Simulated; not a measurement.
**EuAlSi (P-6m2): equation of state**

Aim: the bulk modulus of EuAlSi (P-6m2) from energies at several volumes around the relaxed one, with shape and atoms relaxed at each.

Program: an electronic-structure code. Level of theory: DFT r²SCAN, scalar-relativistic, plane waves, PAW. These are calculated values, not measurements.

## (1) Starting point

It takes space group P-6m2 (No. 187, hexagonal). Conventional cell: a = 4.220 Å, b = 4.220 Å, c = 4.440 Å, α = 90.00°, β = 90.00°, γ = 120.00°. Eu (site symmetry -6m2) has 6 Al at 3.30 Å and 6 Si at 3.30 Å as nearest neighbours. Al (site symmetry -6m2) has 3 Si at 2.44 Å as nearest neighbours. Si (site symmetry -6m2) is surrounded by 3 Al at 2.44 Å and 6 Eu at 3.30 Å.

Structure file:

```
CELL_PARAMETERS angstrom
4.22020 0.00000 0.00000
-2.11010 3.65480 0.00000
0.00000 0.00000 4.43962
ATOMIC_POSITIONS crystal
Eu 0.00000 0.00000 0.00000
Al 0.66667 0.33333 0.50000
Si 0.33333 0.66667 0.50000
```

This cell comes from an earlier session at r²SCAN: 22.826 Å³/atom at -0.02 GPa, on a 12×12×10 mesh.

Volume factors to run: 0.980, 1.020, 0.960, 1.040.

## (2) At 0.980 of the relaxed volume

File input.yaml:

```yaml
crystal:
  lattice:
    - [4.1918802085, 0.0, 0.0]
    - [-2.0959401042, 3.6302747502, 0.0]
    - [0.0, 0.0, 4.4098268956]
  atoms:
    - { symbol: Eu, position: [0.0, 0.0, 0.0], spin: 7.51 }
    - { symbol: Al, position: [0.6666666667, 0.3333333333, 0.5] }
    - { symbol: Si, position: [0.3333333333, 0.6666666667, 0.5] }
basis:
  ecutwfc: 500
  ecutrho_ratio: 4
kpoints:
  mp_grid: { grid: [12, 12, 10] }
hamiltonian:
  xc: r2scan
scf:
  occupations: { method: gaussian, width: 0.05 }
output:
  forces: true
  stress: true
  eigenvalues: true
  populations: true
magnetization:
  spin_polarized: true
relax:
  f_tol: 0.01
  max_steps: 40
  cell: { stress_tol: 0.1, fix: [volume] }
```

On the command line:

```console
$ dft run input.yaml --threads 2 --pin off --max-ram 5120MiB --backend cpu --events-out ev --progress --plain --runs-dir out
```

What it wrote:

```text
Warning: where an SCF of this run starts from atoms to list the orders of its open shells, Eu (site 0, from 0) starts with 6.32 μB on its 4f shell and 0.68 μB on its 5d shell, in the place of the 7.51 μB that the deck gives it: its open shells can hold no more by Hund's first rule. To start from spheres of the given moment, type scf.initial_density.shell_occupations: []
Warning: RAYON_NUM_THREADS=2 ignored (pool sized by the plan → 2); use --threads N
Eu: projections on atomic orbitals take those of the free atom [Kr 4d10] 4f7 5s2 5p6 5d0 6s2, of charge +0.00 (hamiltonian.pseudopotentials.projection_atoms); the dataset's partial waves leave at most 1.0e-3 of an orbital's norm unspanned inside its sphere
Engine: dft, x86_64-unknown-linux-gnu
Pseudopotentials: kind: paw
Pseudopotential: Eu, paw, valence charge 17, recommended cutoff 500 eV (meta_gga), Eu.paw
Pseudopotential: Al, paw, valence charge 3, recommended cutoff 500 eV (meta_gga), Al.paw
Pseudopotential: Si, paw, valence charge 4, recommended cutoff 500 eV (meta_gga), Si.paw
Functional definition: r2SCAN
  parameter k0 = 0.174
  parameter k1 = 0.065
  parameter a1 = 4.9479
  exchange = r2scan_x(k0 = k0, k1 = k1, a1 = a1)
  correlation = r2scan_c
Crystal: 3 atoms, lattice volume = 67.107 Å³
Basis set: ecut = 500 eV, 1715 PW (Γ), exchange–correlation on 128×128×144 points (64 copies of the dense FFT grid, shifted against one another)
Bands: 20, of which v1, the nominal top of the filled ones, is band 12 counted from 1 (11 counted from 0)
Symmetry: 12 space group operations
Space group: P-6m2 (ITA 187), of the structure as read, at distance tolerance 4.1e-5 Å
Magnetic group: BNS 187.209 (UNI 1439), of the structure as read, at distance tolerance 4.1e-5 Å
k-points: 114 of 1440 (time reversal used)
Non-local potential: Eu, projectors of the file, l = 0: 3, l = 1: 2, l = 2: 2, l = 3: 3
Non-local potential: Al, projectors of the file, l = 0: 2, l = 1: 2, l = 2: 1
Non-local potential: Si, projectors of the file, l = 0: 2, l = 1: 2, l = 2: 2
PAW form: soft (Blöchl's): semilocal exchange-correlation on the pseudo side does not see the compensation charge
PAW frozen core: Eu, regenerated for the run's functional (the file was generated under x = pbe(κ = 0.804, μ = 0.2195149727645171), c = pbe(β = 0.06672455060314922))
PAW frozen core: Al, regenerated for the run's functional (the file was generated under x = pbe(κ = 0.804, μ = 0.2195149727645171), c = pbe(β = 0.06672455060314922))
PAW frozen core: Si, regenerated for the run's functional (the file was generated under x = pbe(κ = 0.804, μ = 0.2195149727645171), c = pbe(β = 0.06672455060314922))
PAW one-centre angular grid: Eu, 2702 points (default); XC on 160 Gauss nodes
PAW one-centre angular grid: Al, 302 points (default); XC on 160 Gauss nodes
PAW one-centre angular grid: Si, 302 points (default); XC on 160 Gauss nodes
Initial density: superposition of atomic densities (chi_scale 0.1, normalization cell)
Starting moments: Σ|m| = 7.51 μB on 1 of 3 sites
Initial wavefunctions: pseudopotential atomic-orbital guess
Functional: x = r2scan, c = r2scan; τ floored in thin density (d = 2e-4 eV/Å³)
iter 1 solved again at ethr=2.19e-3 eV; its pass at ethr=3.10e-3 eV (dr2=5.26e-1 eV) is discarded
SCF iter   1: F=—  HF=-9960.613515 eV  |F-HF|=—  |Δ(HF+E_count)|=         —  Δρ=3.11e-2 (↑3.11e-2 ↓2.16e-2)  dr2=5.32e-1  dr2_τ=4.62e-3  dr2_m=3.26e-1  M=6.904 μB ∫|m|=6.957 μB  β_m=1.00  ethr=2.19e-3  ⟨swp⟩=2.1  Hψ=33302  notcnv=0
Mixer restart at iter 1: flushing history
preconditioner: auto → Kerker (q_TF=auto, 2.299 Å⁻¹)  [metal: Δε(μ)=0.007 eV  Ē_g=9.351 eV  σ=0.050 eV  W_gap=0.07  n_scr=20 (ndim 8)  ℏωp=19.8 eV  f_vac=0.000  D(μ)=4.70/eV (n_scr^D=58)]
spin=Collinear: Kerker preconditioning applied to the charge; magnetization (m = ρ↑ − ρ↓) channel mixes plain (no charge-response kernel on spin).
SCF iter   2: F=—  HF=-9960.920002 eV  |F-HF|=—  |Δ(HF+E_count)|=   3.06e-1  Δρ=1.06e-2 (↑1.06e-2 ↓1.04e-2)  dr2=3.29e-1  dr2_τ=3.33e-3  dr2_m=1.63e-3  M=6.877 μB ∫|m|=6.968 μB  β_m=1.00  ethr=2.19e-3  ⟨swp⟩=2.5  Hψ=10250  notcnv=0  defer=199  κ⁻¹=1.0e0(r=1)
SCF iter   3: F=—  HF=-9961.038339 eV  |F-HF|=—  |Δ(HF+E_count)|=   1.18e-1  Δρ=8.07e-3 (↑8.07e-3 ↓7.88e-3)  dr2=1.87e-1  dr2_τ=5.40e-4  dr2_m=4.29e-4  M=6.909 μB ∫|m|=7.020 μB  β_m=1.00  ethr=1.37e-3  ⟨swp⟩=2.3  Hψ=7209  notcnv=0  defer=201  κ⁻¹=6.9e-2(r=2)
SCF iter   4: F=—  HF=-9961.283996 eV  |F-HF|=—  |Δ(HF+E_count)|=   2.46e-1  Δρ=3.96e-3 (↑3.96e-3 ↓2.41e-3)  dr2=2.55e-2  dr2_τ=1.76e-4  dr2_m=9.22e-4  M=7.023 μB ∫|m|=7.163 μB  β_m=1.00  ethr=7.78e-4  ⟨swp⟩=3.3  Hψ=9864  notcnv=0  defer=209  κ⁻¹=8.4e-3(r=3)
SCF iter   5: F=—  HF=-9961.303467 eV  |F-HF|=—  |Δ(HF+E_count)|=   1.95e-2  Δρ=3.94e-3 (↑3.94e-3 ↓2.31e-3)  dr2=2.81e-2  dr2_τ=1.10e-4  dr2_m=5.85e-4  M=7.043 μB ∫|m|=7.175 μB  β_m=1.00  ethr=1.06e-4  ⟨swp⟩=1.6  Hψ=6349  notcnv=0  defer=231  κ⁻¹=3.7e-4(r=4)
SCF iter   6: F=—  HF=-9961.287979 eV  |F-HF|=—  |Δ(HF+E_count)|=   1.55e-2  Δρ=4.55e-3 (↑4.55e-3 ↓2.33e-3)  dr2=3.31e-2  dr2_τ=1.06e-4  dr2_m=1.08e-3  M=7.031 μB ∫|m|=7.168 μB  β_m=1.00  ethr=1.06e-4  ⟨swp⟩=2.1  Hψ=5712  notcnv=0  defer=244  κ⁻¹=3.6e-4(r=5)
SCF iter   7: F=—  HF=-9961.374090 eV  |F-HF|=—  |Δ(HF+E_count)|=   8.61e-2  Δρ=9.15e-4 (↑9.15e-4 ↓7.82e-4)  dr2=2.72e-3  dr2_τ=1.81e-5  dr2_m=3.20e-5  M=7.145 μB ∫|m|=7.249 μB  β_m=1.00  ethr=1.06e-4  ⟨swp⟩=4.1  Hψ=11650  notcnv=0  defer=257  κ⁻¹=4.3e-5(r=6)
SCF iter   8: F=—  HF=-9961.375175 eV  |F-HF|=—  |Δ(HF+E_count)|=   1.09e-3  Δρ=6.59e-4 (↑6.04e-4 ↓6.59e-4)  dr2=1.10e-3  dr2_τ=8.14e-6  dr2_m=1.91e-5  M=7.157 μB ∫|m|=7.265 μB  β_m=1.00  ethr=1.13e-5  ⟨swp⟩=2.8  Hψ=9940  notcnv=0  defer=270  κ⁻¹=3.2e-5(r=7)
SCF iter   9: F=—  HF=-9961.375513 eV  |F-HF|=—  |Δ(HF+E_count)|=   3.38e-4  Δρ=2.48e-4 (↑2.22e-4 ↓2.48e-4)  dr2=1.78e-4  dr2_τ=1.07e-6  dr2_m=8.70e-6  M=7.163 μB ∫|m|=7.276 μB  β_m=1.00  ethr=4.60e-6  ⟨swp⟩=2.1  Hψ=8646  notcnv=0  defer=273  κ⁻¹=2.1e-5(r=8)
SCF iter  10: F=—  HF=-9961.375514 eV  |F-HF|=—  |Δ(HF+E_count)|=   1.29e-6  Δρ=2.85e-4 (↑2.85e-4 ↓1.18e-4)  dr2=6.81e-5  dr2_τ=2.99e-7  dr2_m=1.09e-5  M=7.167 μB ∫|m|=7.276 μB  β_m=1.00  ethr=7.41e-7  ⟨swp⟩=2.2  Hψ=8461  notcnv=0  defer=273  κ⁻¹=4.9e-5(r=8)
SCF iter  11: F=—  HF=-9961.375584 eV  |F-HF|=—  |Δ(HF+E_count)|=   6.98e-5  Δρ=8.33e-5 (↑8.33e-5 ↓7.80e-5)  dr2=1.40e-5  dr2_τ=1.81e-7  dr2_m=3.48e-7  M=7.163 μB ∫|m|=7.271 μB  β_m=1.00  ethr=2.84e-7  ⟨swp⟩=2.0  Hψ=7571  notcnv=0  defer=273  κ⁻¹=2.5e-5(r=8)
SCF iter  12: F=—  HF=-9961.375582 eV  |F-HF|=—  |Δ(HF+E_count)|=   2.13e-6  Δρ=7.61e-5 (↑7.61e-5 ↓4.89e-5)  dr2=8.80e-6  dr2_τ=5.01e-8  dr2_m=8.15e-7  M=7.163 μB ∫|m|=7.270 μB  β_m=1.00  ethr=5.83e-8  ⟨swp⟩=2.0  Hψ=7262  notcnv=0  defer=273  κ⁻¹=1.9e-5(r=8)
SCF iter  13: F=—  HF=-9961.375592 eV  |F-HF|=—  |Δ(HF+E_count)|=   1.00e-5  Δρ=1.04e-4 (↑1.04e-4 ↓2.50e-5)  dr2=7.80e-6  dr2_τ=9.83e-9  dr2_m=1.51e-6  M=7.161 μB ∫|m|=7.268 μB  β_m=1.00  ethr=3.67e-8  ⟨swp⟩=2.3  Hψ=7959  notcnv=0  defer=273  κ⁻¹=8.0e-6(r=8)
SCF iter  14: F=—  HF=-9961.375600 eV  |F-HF|=—  |Δ(HF+E_count)|=   8.20e-6  Δρ=1.85e-5 (↑1.85e-5 ↓1.47e-5)  dr2=3.75e-7  dr2_τ=2.89e-9  dr2_m=7.08e-8  M=7.163 μB ∫|m|=7.271 μB  β_m=1.00  ethr=3.25e-8  ⟨swp⟩=2.0  Hψ=7331  notcnv=0  defer=273  κ⁻¹=3.7e-6(r=8)
SCF iter  15: F=—  HF=-9961.375600 eV  |F-HF|=—  |Δ(HF+E_count)|=   6.82e-8  Δρ=2.07e-5 (↑2.07e-5 ↓5.74e-6)  dr2=3.02e-7  dr2_τ=9.04e-10  dr2_m=6.73e-8  M=7.163 μB ∫|m|=7.270 μB  β_m=1.00  ethr=1.56e-9  ⟨swp⟩=2.0  Hψ=7338  notcnv=0  defer=273  κ⁻¹=3.9e-5(r=8)
SCF iter  16: F=—  HF=-9961.375600 eV  |F-HF|=—  |Δ(HF+E_count)|=   4.36e-7  Δρ=9.21e-6 (↑9.21e-6 ↓3.73e-6)  dr2=5.54e-8  dr2_τ=5.36e-10  dr2_m=9.41e-9  M=7.163 μB ∫|m|=7.270 μB  β_m=1.00  ethr=1.26e-9  ⟨swp⟩=2.0  Hψ=7309  notcnv=0  defer=273  κ⁻¹=1.2e-5(r=8)
SCF iter  17: F=-9961.375600 eV  HF=-9961.375601 eV  |F-HF|=3.67e-8  |Δ(HF+E_count)|=   3.68e-8  Δρ=1.02e-5 (↑1.02e-5 ↓2.12e-6)  dr2=6.70e-8  dr2_τ=1.38e-10  dr2_m=1.23e-8  M=7.162 μB ∫|m|=7.270 μB  ethr=2.31e-10  ⟨swp⟩=7.5  Hψ=21798  notcnv=0
SCF 1 converged in 17 iterations: F = -9961.375600 eV  dr2 = 6.70e-8
relax step   1: F+E_penalty+E_count = -9961.37560047 eV  Δ(F+E_penalty+E_count) = +0.000e0 eV  max|allowed force component| = 3.855e-17 eV/Å  Δτ_max = 0.0000 Å  P = +1.376 GPa  Ω = 67.107 Å³  fix = [volume]  reactions: volume +1.376 GPa  (17 SCF iters, dr2 threshold 1.00e-7 eV, accepted)
[... 16 lines left out ...]
relax step   2: F+E_penalty+E_count = -9961.37648911 eV  Δ(F+E_penalty+E_count) = -8.886e-4 eV  max|allowed force component| = 5.705e-17 eV/Å  Δτ_max = 0.0000 Å  P = +1.177 GPa  Ω = 67.107 Å³  energy of the carried Pulay correction = -3.672e-7 eV  fix = [volume]  reactions: volume +1.177 GPa  (9 SCF iters, dr2 threshold 3.00e-7 eV, accepted)
[... 14 lines left out ...]
relax step   3: F+E_penalty+E_count = -9961.37649125 eV  Δ(F+E_penalty+E_count) = -2.136e-6 eV  max|allowed force component| = 4.163e-17 eV/Å  Δτ_max = 0.0000 Å  P = +1.178 GPa  Ω = 67.107 Å³  fix = [volume]  reactions: volume +1.178 GPa  stress off target by 6.11e-2 GPa on what of the cell is left free  SCF on the basis re-selected at this cell (its energy is not comparable with the rows above)  (9 SCF iters)
basis re-selected at this cell: Δ(F+E_penalty+E_count) = -2.136e-6 eV, ΔP = +0.001 GPa vs the last step (what re-selecting the basis moved, of the pressure what is left beyond the Pulay correction that the steps carried, after the strain that the cell walked since its last selection, with what the two solves' SCF thresholds leave and, on support functions, any second-order correction that the steps lacked; it is no measure of the basis error at this ecutwfc). This SCF's stress stands 6.11e-2 GPa from its target on what of the cell is left free (relax.cell.stress_tol is 1.00e-1 GPa) and its largest allowed force component is 4.16e-17 eV/Å (relax.f_tol is 1.00e-2 eV/Å): within both
SCF converged after 9 iterations
Stability not checked: this state was not tested for a lower state beside it, because the mixer in use, unlike msr1, does not test its closes by its own steps (another_mixer; see scf.mixing.algorithm and scf.lower_state_search)
Magnetization: 7.1607 μB (15.5803 up, 8.4197 down)
Absolute magnetization: 7.2700 μB (∫|ρ↑−ρ↓|, with the PAW one-centre terms)
Spin contamination: 0.0218 ħ² per cell (⟨S²⟩ above its minimum at these occupations)
Per-site moments (μB) at R_I (Å): [(6.814741258848413, 1.3493594143036536), (0.006486588231020385, 1.0007354280073464), (-0.02365394687834135, 1.0007354280073464)]
Free energy (F): -9961.376491 eV
Harris-Foulkes:  -9961.376491 eV  (|F-HF|=4.00e-11)
Internal energy: -9961.374604 eV  (E = F + TS)
E sigma→0 (E₀):  -9961.375548 eV
Entropy (-TS):   -0.001887 eV (-0.629 meV/atom)
Fermi energy:    9.606786 eV
--- Per-component energies (eV) ---
  E_band       = -7.936740
  E_kinetic    = 419.152770
  E_local      = -2222.424700  (includes V_loc(G=0)·N_el)
  E_nonlocal   = 500.143030
  E_hartree    = 904.606681
  E_xc         = -261.319567
  E_vxc        = -309.001605  (∫ρ·V_xc dr)
  E_paw        = -7396.364739  (= ΣΔE_a)
  E_vpaw       = -221.218825  (= ΣTr[D̂ρ^β])
  E_aug_tail   = 0.000003  (compensation charges beyond the density's cutoff)
  E_vtau       = 16.199130  (kinetic-family band-sum trace: ∫τ·v_τ [+ j·A + Jᵃ·Aᵃ] dr)
  E_ewald      = -1905.312284
  E_core_change = 0.144202  (= ΣΔE_core)
  E_smearing   = -0.001887  (= −TS)
  E_closure    = -0.000000  (closes the sum)
  Σ components = -9961.376491   (vs F -9961.376491, Δ=0.00e0)
--- Forces (eV/Å), atoms counted from 1 ---
  atom   1  Eu    -0.00000000    -0.00000000     0.00000000
  atom   2  Al     0.00000000     0.00000000     0.00000000
  atom   3  Si     0.00000000    -0.00000000     0.00000000
  max |Σ_I F_I| component: 4.86e-17 eV/Å
--- Stress (GPa, compression-positive) ---
        1.208742      -0.000000       0.000000
       -0.000000       1.208742       0.000000
        0.000000       0.000000       1.117091
  P = ⅓ Tr σ = 1.1782 GPa (11.782 kbar)
--- Band table (eV; the first three rows and the last of 228) ---
  k-point 0 ↑: bands = ["-32.8853", "-11.0988", "-10.9409", "-10.9409", "-0.9410", "7.8284", "7.8284", "7.9721", "8.7657", "9.1457", "9.1457", "9.1513", "9.2581", "9.2581", "9.2968", "9.5917", "10.9726", "12.2244", "12.2244", "13.2338"]
  k-point 1 ↑: bands = ["-32.8850", "-11.1118", "-10.9399", "-10.9399", "-0.8674", "7.3375", "7.8632", "7.8632", "8.9959", "9.1511", "9.1511", "9.1984", "9.2782", "9.2782", "9.2969", "9.9429", "11.0309", "11.7006", "11.7006", "13.7258"]
  k-point 2 ↑: bands = ["-32.8843", "-11.1456", "-10.9373", "-10.9373", "-0.6638", "6.4062", "7.9560", "7.9560", "9.0922", "9.1688", "9.1688", "9.2313", "9.2970", "9.3412", "9.3412", "10.7700", "11.0294", "11.0294", "11.1963", "13.1315"]
  k-point 113 ↓: bands = ["-29.2355", "-8.5649", "-8.4554", "-8.4525", "1.4396", "3.4057", "6.2697", "7.9635", "9.0451", "12.6118", "14.0843", "14.1869", "14.8293", "15.3857", "15.3958", "15.4474", "15.6349", "15.7456", "16.1069", "16.1296"]
--- Relaxed structure (2 steps of the walk, 2 accepted, 1 SCFs on fresh bases) ---
  F+E_penalty+E_count = -9961.37649125 eV   max|allowed force component| = 4.163e-17 eV/Å   (the final SCF, on the basis selected at the relaxed cell)
  cell:  # Å, volume = 67.1073 Å³
    - [4.201999045437359, -2.8937212101495312e-11, 0.0]
    - [-2.100999522693619, 3.639037920041182, 0.0]
    - [0.0, 0.0, 4.38861385331618]
  atoms:
    - { symbol: Eu, position: [2.315540757027635e-35, -3.536793726642256e-35, 0.0] }
    - { symbol: Al, position: [0.6666666666666666, 0.3333333333333333, 0.49999999999999994] }
    - { symbol: Si, position: [0.33333333333333326, 0.6666666666666666, 0.49999999999999994] }
--- Löwdin populations: 3 sites ---
  site symbol       q [e]    m [muB]
     0     Eu     16.8634     7.1337
     1     Al      2.8989     0.0632
     2     Si      4.1638    -0.0513
  spilling = 0.003081 (of n_electrons = 24.000000)
```

Run time: 2.1 min. Hardware: 2 threads of Intel Xeon 6975P-C (Granite Rapids), shared host; peak memory 0.88 GiB.

Relaxation path:

| step | energy from step 1 (meV/atom) | largest force component (eV/Å) | pressure (GPa) | volume (Å³/atom) |
| --- | --- | --- | --- | --- |
| 1 | 0.0 | 0.000 | 1.38 | 22.369 |
| 2 | -0.3 | 0.000 | 1.18 | 22.369 |
| 3 | -0.3 | 0.000 | 1.18 | 22.369 |

Step 1 is the start. Step 3 repeats the geometry before it on a plane-wave basis chosen anew for the final cell, which leaves the energy as it was. The run keeps the 12 symmetry operations that it found, so it can't reach a distortion that breaks them.

Read off: volume 22.369 Å³/atom, pressure 1.18 GPa, metallic, moments in the atoms' spheres Eu 6.81 μB.

(Continued in part 2 of 4.)
